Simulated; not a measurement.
# CuTe: the effect of target pressure

Crystal: CuTe.

```
Te Cu
1.0
    -1.94838    2.01497    2.64115
     1.94838   -2.01497    2.64115
     1.94838    2.01497   -2.64115
Te Cu
1 1
Direct
  0.50000 0.00000 0.50000
  0.00000 0.50000 0.50000
```

The cell comes from a database or a generator and needn't be the stable form of this composition.

Alike in all runs:

* Program: an electronic-structure code
* Task: relaxation of cell and atoms
* Functional: PBEsol
* Potentials or basis: built-in PAW
* Cutoff: 420 eV (not typed: the program's choice for these potentials)
* k mesh: 9 × 9 × 9
* Occupations: fermi-dirac, width 0.05 eV
* Spin: no spin polarisation

Each run relaxes the cell or the atoms first.

Question: One run gave: relaxed volume 15.91 Å³/atom. Which target pressure did it use?
A. 0 GPa
B. 5 GPa
C. 20 GPa
D. 30 GPa
E. 10 GPa

Answer: D.

```tsv
target pressure	relaxed volume (Å³/atom)
0 GPa	19.54
2 GPa	19.13
5 GPa	18.59
10 GPa	17.85
20 GPa	16.73
30 GPa	15.91
```

Caveats: the plane-wave basis is chosen anew once the cell has moved, so the energies of steps on either side of that aren't comparable; the PAW data sets come from PBE, with cores solved anew for the run's functional, which leaves a small shift of forces and pressure; the volume moved by over 15 % (some runs).

Cost: 6 timed runs behind this (PBEsol cell relaxation; inputs of 2 atoms) took 18 to 20 s of wall time each (median 19 s), on 2 threads of Arm Neoverse V2. Launch command: `dft run input.yaml --threads 2 --pin off --max-ram 5632MiB --backend cpu --events-out ev --progress --plain --runs-dir out`. The hosts were shared, so the times are rough. The program was a development build.
